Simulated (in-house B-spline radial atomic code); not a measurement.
**Nb⁶⁺: ionisation energy by several methods**

Wanted: one ionisation energy, Nb⁶⁺ to configuration [Ar] 3d10 4s2 4p4, up the ladder of functionals.

Program: in-house B-spline radial atomic code version 1. Level of theory: scalar-relativistic (X2C), several functionals, spin-polarised; spherical all-electron atom at the radial basis limit. These are calculated values, not measurements, unless marked.

### 1 What is computed

* element: niobium (Z = 41)
* charge: +6
* electrons: 35
* configuration: [Ar] 3d10 4s2 4p5
* nucleus: Fermi, rms radius 4.324 fm

Outer shells as boxes (Hund's rule):

[Ar] 3d10 4s2 4p5
```
[Ar] core
3d [↑↓][↑↓][↑↓][↑↓][↑↓]
4s [↑↓]
4p [↑↓][↑↓][↑ ]
```

Where spins are not typed, each open shell is filled with up spins first.

### 2 LDA (VWN5)

The run's settings:

```ini
Z = 41
electrons = 35.0
configuration = [Ar] 3d10 4s2 4p5
hamiltonian = x2c
method = lda,vwn
spin_polarised = True
nucleus = fermi
rms_radius = 4.324
mass_number = 93
atomic_mass = 92.90637317
speed_of_light = 137.035999084
```

### 3 PBEsol, a GGA

Settings: those of step 2 with these lines changed.

```diff
@@ -4,3 +4,3 @@
 hamiltonian = x2c
-method = lda,vwn
+method = pbesol
 spin_polarised = True
```

### 4 OLYP, a GGA

Settings: those of step 3 with these lines changed.

```diff
@@ -4,3 +4,3 @@
 hamiltonian = x2c
-method = pbesol
+method = optx,lyp
 spin_polarised = True
```

### 5 exchange-only LDA

Settings: those of step 4 with these lines changed.

```diff
@@ -4,3 +4,3 @@
 hamiltonian = x2c
-method = optx,lyp
+method = lda,
 spin_polarised = True
```

### 6 BLYP, a GGA

Settings: those of step 5 with these lines changed.

```diff
@@ -4,3 +4,3 @@
 hamiltonian = x2c
-method = lda,
+method = b88,lyp
 spin_polarised = True
```

Before running: The tabulated ionisation energy is 119.1 ± 0.4 eV (measured; NIST Atomic Spectra Database). What does each method give, and which comes nearest?

The runs gave:

| method | rung | total energy (hartree) | ΔSCF (eV) | −ε highest (eV) | ΔSCF less tabulated (eV) |
| --- | --- | --- | --- | --- | --- |
| LDA (VWN5) | LDA | -3806.0338 | 120.05 | 111.29 (4p down) | +0.95 |
| exchange-only LDA | LDA | -3802.5587 | 117.99 | 109.33 (4p down) | -1.11 |
| PBEsol | GGA | -3808.0985 | 119.70 | 111.02 (4p down) | +0.60 |
| OLYP | GGA | -3811.7768 | 119.75 | 111.21 (4p down) | +0.65 |
| BLYP | GGA | -3810.8063 | 119.53 | 110.83 (4p down) | +0.43 |

What this shows: Against the tabulated ionisation energy, 119.1 ± 0.4 eV (measured; NIST Atomic Spectra Database), the best here is BLYP (+0.43 eV) and the worst exchange-only LDA (-1.11 eV, or 0.93 %). Relativistic terms that these runs lack can be as large as the gaps between close methods, so the nearest may be so by luck. Spin-orbit coupling is left out. Open shells are averaged (over orientations, and over spins where the run is restricted), while tables refer to the lowest levels. For the semilocal functionals minus the highest level recovers only 93 % of their own ΔSCF value, a mark of self-interaction.

**Sources of the measured values.**

From NIST Atomic Spectra Database: ionisation energy of Nb⁶⁺ 119.1 ± 0.4 eV.

Run times: 5 timed runs behind this took 0.19 to 0.33 s of wall time each (median 0.23 s), on one thread (processor not recorded).
